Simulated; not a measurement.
# C₂H₂ClF₂I: single points with varied inputs

How do the results and run time of C₂H₂ClF₂I respond when the settings are drawn wide?

Program: an electronic-structure code, Gaussian basis. Level of theory: the settings change from run to run. These are calculated values, not measurements.

## 1. The molecule

The geometry comes from an earlier relaxation with PBE0-D4 in a triple-zeta def2 set; it is a stationary point, not always the lowest conformer. I takes a core potential in def2 sets; no spin-orbit term is included.

SMILES `FC(F)C(Cl)I`, 8 atoms, charge 0, spin multiplicity 1.

Atoms are counted from 1 here; the program's logs count them from 0.

Bond lengths: F1–C2 1.350 Å, C2–F3 1.351 Å, C2–C4 1.521 Å, C2–H7 1.094 Å, C4–Cl5 1.755 Å, C4–I6 2.138 Å, C4–H8 1.088 Å. Angles: F1–C2–F3 107.1°, F1–C2–C4 109.5°, F1–C2–H7 109.5°, F3–C2–C4 109.0°, F3–C2–H7 109.0°, C4–C2–H7 112.6°, C2–C4–Cl5 109.7°, C2–C4–I6 109.9°, C2–C4–H8 109.8°, Cl5–C4–I6 112.0°, Cl5–C4–H8 108.8°, I6–C4–H8 106.5°.

## 2. B2PLYP/def2-TZVPD

Options: charge -1, multiplicity 2.

in.yaml

```yaml
crystal:
  periodic: [false, false, false]
  atoms:
    - {symbol: F, position_ang: [0.351275, -1.004339, 1.430794]}
    - {symbol: C, position_ang: [0.682849, -0.334517, 0.306907]}
    - {symbol: F, position_ang: [1.282331, -1.218779, -0.520627]}
    - {symbol: C, position_ang: [-0.578304, 0.191025, -0.360589]}
    - {symbol: Cl, position_ang: [-0.162298, 0.993352, -1.864487]}
    - {symbol: I, position_ang: [-1.623629, 1.489807, 0.977992]}
    - {symbol: H, position_ang: [1.391832, 0.461225, 0.552598]}
    - {symbol: H, position_ang: [-1.251956, -0.634774, -0.578387]}
basis:
  gaussian: {orbitals: def2-TZVPD}
total_charge: -1
magnetization: {spin_polarized: true, initial_magnetization: 1}
hamiltonian: {xc: {name: B2PLYP}}
```

The run is started by

```sh
$ dft run in.yaml --threads 4 --pin off --events-out ev --progress --plain --max-ram 10444MiB
```

Standard output:

```text
Functional definition: B2PLYP
  name "B2PLYP"
  cite "Grimme, J. Chem. Phys. 124, 034108 (2006) doi:10.1063/1.2148954"
  cite "Becke, Phys. Rev. A 38, 3098 (1988) doi:10.1103/PhysRevA.38.3098"
  cite "Lee, Yang & Parr, Phys. Rev. B 37, 785 (1988) doi:10.1103/PhysRevB.37.785"
  parameter a = 0.53
  parameter c = 0.27
  exchange = (1 - a)*b88_x + a*exact_x
  correlation = (1 - c)*lyp_c + c*(mp2_os + mp2_ss)
1951 factors; integrals over basis functions are off by at most 7.9e-4 eV
mean field evaluation 1: about -28139.6688 eV, gradient 1.8e1 eV
mean field evaluation 2: about -28139.7514 eV, gradient 1.9e1 eV
mean field evaluation 4: about -28141.3486 eV, gradient 3.2e0 eV
mean field evaluation 8: about -28141.3971 eV, gradient 3.7e-1 eV
mean field evaluation 16: about -28141.3996 eV, gradient 4.9e-3 eV
mean field evaluation 32: about -28141.3996 eV, gradient 5.9e-6 eV
mean field -28141.39960295 eV, -1034.1773604828 hartree, gradient 5.9e-6 eV, S^2 0.757169; 4 other end points of the search recorded, 0 dependent functions left out
13 core orbitals not correlated: weight in the atoms' cores, before any rotation towards them, 1.000 or more for the frozen orbitals, at most 0.000 for the correlated occupied ones
reference -28141.39977279 eV, -1034.1773667243 hartree; 25, 24 occupied and 239, 240 virtual orbitals, 1951 factors
second order -49.67309458 eV of doubles, -0.00000000 eV of singles
Total energy: -28154.81150833 eV, -1034.6702389145 hartree
```

Wall time 31 s (4 threads of Arm Neoverse V1, shared host); peak memory 1.3 GiB.

⟨S²⟩ 0.757.

## 3. wB97X/ANO-RCC-VTZP

Options: unrestricted orbitals, high accuracy.

Edit in.yaml of step 2 so:

```diff
@@ -12,5 +12,5 @@
 basis:
-  gaussian: {orbitals: def2-TZVPD}
-total_charge: -1
-magnetization: {spin_polarized: true, initial_magnetization: 1}
-hamiltonian: {xc: {name: B2PLYP}}
+  gaussian: {orbitals: ANO-RCC-VTZP}
+magnetization: {spin_polarized: true, initial_magnetization: 0}
+hamiltonian: {xc: {name: wB97X}}
+accuracy: high
```

Launched as before.

Standard output (excerpt; [...] marks lines left out):

```text
Functional definition: wB97X
  name "wB97X"
  cite "Chai & Head-Gordon, J. Chem. Phys. 128, 084106 (2008) doi:10.1063/1.2834918"
  cite "Becke, J. Chem. Phys. 107, 8554 (1997) doi:10.1063/1.475007"
[...]
  # The coefficients of nought are those of the uniform gas.
[...]
      + exact_x_lr(omega)
[...]
      + integral(e_c_pw_opposite_spin*poly(b97_u_opposite, 1, cos1, cos2, cos3, cos4))
4695 factors; integrals over basis functions are off by at most 5.1e-9 eV
619 factors; integrals over basis functions are off by at most 1.4e-9 eV
[...]
mean field -213743.01075821 eV, -7854.9107651481 hartree, gradient 2.6e-8 eV, S^2 0.000000; 0 other end points of the search recorded, 0 dependent functions left out
reference -213743.01075292 eV, -7854.9107649534 hartree; 51, 51 occupied and 199, 199 virtual orbitals, 4695 factors
Total energy: -213743.01075292 eV, -7854.9107649534 hartree
Relativity: scalar
```

Wall time 4 min (4 threads of Arm Neoverse V1, shared host); peak memory 4.2 GiB.

⟨S²⟩ 0.000.

## 4. wB97M-V/def2-mTZVPP

Options: atoms shaken by 0.08 Å, finite nuclei, the search for lower states set to light.

in.yaml

```yaml
crystal:
  periodic: [false, false, false]
  atoms:
    - {symbol: F, position_ang: [0.306876, -0.934447, 1.487388]}
    - {symbol: C, position_ang: [0.674370, -0.433351, 0.409874]}
    - {symbol: F, position_ang: [1.289564, -1.222964, -0.593686]}
    - {symbol: C, position_ang: [-0.647562, 0.129537, -0.325948]}
    - {symbol: Cl, position_ang: [-0.172427, 0.910581, -1.892458]}
    - {symbol: I, position_ang: [-1.568302, 1.558819, 0.863333]}
    - {symbol: H, position_ang: [1.618093, 0.507439, 0.531476]}
    - {symbol: H, position_ang: [-1.300575, -0.637156, -0.565260]}
basis:
  gaussian: {orbitals: def2-mTZVPP, nuclear_model: gaussian}
hamiltonian: {xc: {name: wB97M-V}}
scf: {lower_state_search: light}
output: {forces: true}
```

The command is unchanged.

Standard output (excerpt; [...] marks lines left out):

```text
Functional definition: wB97M-V
  name "wB97M-V"
  cite "Mardirossian & Head-Gordon, J. Chem. Phys. 144, 214110 (2016) doi:10.1063/1.4952647"
  cite "Becke, J. Chem. Phys. 107, 8554 (1997) doi:10.1063/1.475007"
  cite "Vydrov & Van Voorhis, J. Chem. Phys. 133, 244103 (2010) doi:10.1063/1.3521275"
  # Of w^i u^j: cxij and so on, Table III.
[...]
  gx(w, u) = 1 - cx + cx01*u + cx10*w
  gss(w, u) = css00 + css04*u^4 + css10*w + css20*w^2 + css43*w^4*u^3
  gos(w, u) = cos00 + cos10*w + (cos20 + cos21*u)*w^2 + (cos60 + cos61*u)*w^6
[...]
      + integral(e_c_pw_mod_opposite_spin*gos(b97_w_opposite, b97_u_opposite)) + vv10(b, c)
1385 factors; their error is unknown
336 factors; integrals over basis functions are off by at most 9.8e-6 eV
[...]
mean field -28160.09812868 eV, -1034.8645186288 hartree, gradient 4.5e-5 eV, S^2 0.000000; 0 other end points of the search recorded, 0 dependent functions left out
[...]
reference -28160.09816699 eV, -1034.8645200368 hartree; 37, 37 occupied and 122, 122 virtual orbitals, 1385 factors
Total energy: -28160.09816699 eV, -1034.8645200368 hartree
Atom 0 at     0.306876    -0.934447     1.487388 Å, force    -0.318189    -3.013756     3.547093 eV/Å
Atom 1 at     0.674370    -0.433351     0.409874 Å, force     2.843264     6.405787    -6.279642 eV/Å
Atom 2 at     1.289564    -1.222964    -0.593686 Å, force    -0.797764    -0.586092     1.956123 eV/Å
Atom 3 at    -0.647562     0.129537    -0.325948 Å, force     3.362899     1.385337    -0.064607 eV/Å
Atom 4 at    -0.172427     0.910581    -1.892458 Å, force    -0.058234    -0.378245     0.358152 eV/Å
Atom 5 at    -1.568302     1.558819     0.863333 Å, force    -0.579837     0.519727     0.723044 eV/Å
Atom 6 at     1.618093     0.507439     0.531476 Å, force    -3.209813    -2.722130     0.048233 eV/Å
Atom 7 at    -1.300575    -0.637156    -0.565260 Å, force    -1.242325    -1.610630    -0.288395 eV/Å
Dipole moment:    -0.088858    -0.000458     0.241885 e Å
```

Wall time 10 s (4 threads of Arm Neoverse V1, shared host); peak memory 0.62 GiB.

Largest force 9.410 eV/Å, dipole 1.24 D.

## 5. HSE06/def2-mTZVPP

Options: atoms shaken by 0.03 Å, high accuracy.

in.yaml

```yaml
crystal:
  periodic: [false, false, false]
  atoms:
    - {symbol: F, position_ang: [0.322395, -0.973438, 1.445399]}
    - {symbol: C, position_ang: [0.708399, -0.335514, 0.338898]}
    - {symbol: F, position_ang: [1.293519, -1.217638, -0.503106]}
    - {symbol: C, position_ang: [-0.571085, 0.237499, -0.328336]}
    - {symbol: Cl, position_ang: [-0.169110, 1.015649, -1.908247]}
    - {symbol: I, position_ang: [-1.612702, 1.470699, 1.030014]}
    - {symbol: H, position_ang: [1.401376, 0.441971, 0.574757]}
    - {symbol: H, position_ang: [-1.246429, -0.618306, -0.559444]}
basis:
  gaussian: {orbitals: def2-mTZVPP}
hamiltonian: {xc: {name: HSE06}}
accuracy: high
output: {forces: true}
```

The command is unchanged.

Standard output (excerpt; [...] marks lines left out):

```text
Functional definition: HSE06
  name "HSE06"
  cite "Heyd, Scuseria & Ernzerhof, J. Chem. Phys. 118, 8207 (2003) doi:10.1063/1.1564060"
  cite "Krukau, Vydrov, Izmaylov & Scuseria, J. Chem. Phys. 125, 224106 (2006) doi:10.1063/1.2404663"
  cite "Heyd & Scuseria, J. Chem. Phys. 120, 7274 (2004) doi:10.1063/1.1668634"
  cite "Ernzerhof & Perdew, J. Chem. Phys. 109, 3313 (1998) doi:10.1063/1.476928"
  cite "Perdew, Burke & Ernzerhof, Phys. Rev. Lett. 77, 3865 (1996) doi:10.1103/PhysRevLett.77.3865"
  parent pbe
[...]
  # The whole range is PBE's own exchange, as in plane waves. The composition of these papers is wPBEh.
[...]
3192 factors; integrals over basis functions are off by at most 1.8e-8 eV
123 factors; integrals over basis functions are off by at most 1.4e-9 eV
[...]
reference -28152.51169536 eV, -1034.5857223467 hartree; 37, 37 occupied and 122, 122 virtual orbitals, 3192 factors
Total energy: -28152.51169536 eV, -1034.5857223467 hartree
Atom 0 at     0.322395    -0.973438     1.445399 Å, force     0.109157    -0.541874     0.494438 eV/Å
Atom 1 at     0.708399    -0.335514     0.338898 Å, force    -1.162480     0.404955    -1.142556 eV/Å
Atom 2 at     1.293519    -1.217638    -0.503106 Å, force    -0.072117    -0.065219     0.166323 eV/Å
Atom 3 at    -0.571085     0.237499    -0.328336 Å, force     0.215158    -1.242358    -0.847698 eV/Å
Atom 4 at    -0.169110     1.015649    -1.908247 Å, force    -0.109315    -0.183964     0.751855 eV/Å
Atom 5 at    -1.612702     1.470699     1.030014 Å, force    -0.184431     0.423425     0.160749 eV/Å
Atom 6 at     1.401376     0.441971     0.574757 Å, force     0.730696     0.561648     0.287029 eV/Å
Atom 7 at    -1.246429    -0.618306    -0.559444 Å, force     0.473332     0.643387     0.129860 eV/Å
Dipole moment:    -0.054761     0.096627     0.101318 e Å
```

Run time: 12 s. Hardware: 4 threads of Arm Neoverse V1, shared host; peak memory 0.89 GiB.

Largest force 1.680 eV/Å, dipole 0.72 D.

## 6. B2PLYP/def2-TZVPP

Options: the search for lower states set to full.

in.yaml

```yaml
crystal:
  periodic: [false, false, false]
  atoms:
    - {symbol: F, position_ang: [0.351275, -1.004339, 1.430794]}
    - {symbol: C, position_ang: [0.682849, -0.334517, 0.306907]}
    - {symbol: F, position_ang: [1.282331, -1.218779, -0.520627]}
    - {symbol: C, position_ang: [-0.578304, 0.191025, -0.360589]}
    - {symbol: Cl, position_ang: [-0.162298, 0.993352, -1.864487]}
    - {symbol: I, position_ang: [-1.623629, 1.489807, 0.977992]}
    - {symbol: H, position_ang: [1.391832, 0.461225, 0.552598]}
    - {symbol: H, position_ang: [-1.251956, -0.634774, -0.578387]}
basis:
  gaussian: {orbitals: def2-TZVPP}
hamiltonian: {xc: {name: B2PLYP}}
scf: {lower_state_search: full}
output: {forces: true}
```

Same command.

Standard output (excerpt; [...] marks lines left out):

```text
Functional definition: B2PLYP
  name "B2PLYP"
  cite "Grimme, J. Chem. Phys. 124, 034108 (2006) doi:10.1063/1.2148954"
  cite "Becke, Phys. Rev. A 38, 3098 (1988) doi:10.1103/PhysRevA.38.3098"
  cite "Lee, Yang & Parr, Phys. Rev. B 37, 785 (1988) doi:10.1103/PhysRevB.37.785"
[...]
1697 factors; integrals over basis functions are off by at most 9.4e-4 eV
[...]
mean field -28141.50719695 eV, -1034.1813144894 hartree, gradient 3.8e-6 eV, S^2 0.000000; 0 other end points of the search recorded, 0 dependent functions left out
13 core orbitals not correlated: weight in the atoms' cores, before any rotation towards them, 1.000 or more for the frozen orbitals, at most 0.000 for the correlated occupied ones
reference -28141.50734762 eV, -1034.1813200262 hartree; 24, 24 occupied and 207, 207 virtual orbitals, 1697 factors
second order -48.80325818 eV of doubles, -0.00000000 eV of singles
[...]
Total energy: -28154.68422733 eV, -1034.6655614239 hartree
Atom 0 at     0.351275    -1.004339     1.430794 Å, force    -0.060495    -0.166310     0.271499 eV/Å
Atom 1 at     0.682849    -0.334517     0.306907 Å, force     0.106892     0.422525    -0.001979 eV/Å
Atom 2 at     1.282331    -1.218779    -0.520627 Å, force     0.158134    -0.212954    -0.188684 eV/Å
Atom 3 at    -0.578304     0.191025    -0.360589 Å, force    -0.158206    -0.259975     0.080620 eV/Å
Atom 4 at    -0.162298     0.993352    -1.864487 Å, force     0.071284     0.137355    -0.280337 eV/Å
Atom 5 at    -1.623629     1.489807     0.977992 Å, force    -0.111911     0.120183     0.119104 eV/Å
Atom 6 at     1.391832     0.461225     0.552598 Å, force    -0.101244    -0.129460    -0.034206 eV/Å
Atom 7 at    -1.251956    -0.634774    -0.578387 Å, force     0.095546     0.088636     0.033983 eV/Å
Dipole moment:    -0.069209     0.125730     0.021470 e Å
```

Run time: 22 s. Hardware: 4 threads of Arm Neoverse V1, shared host; peak memory 0.88 GiB.

Largest force 0.436 eV/Å, dipole 0.70 D.

[end of part 1 of 2]
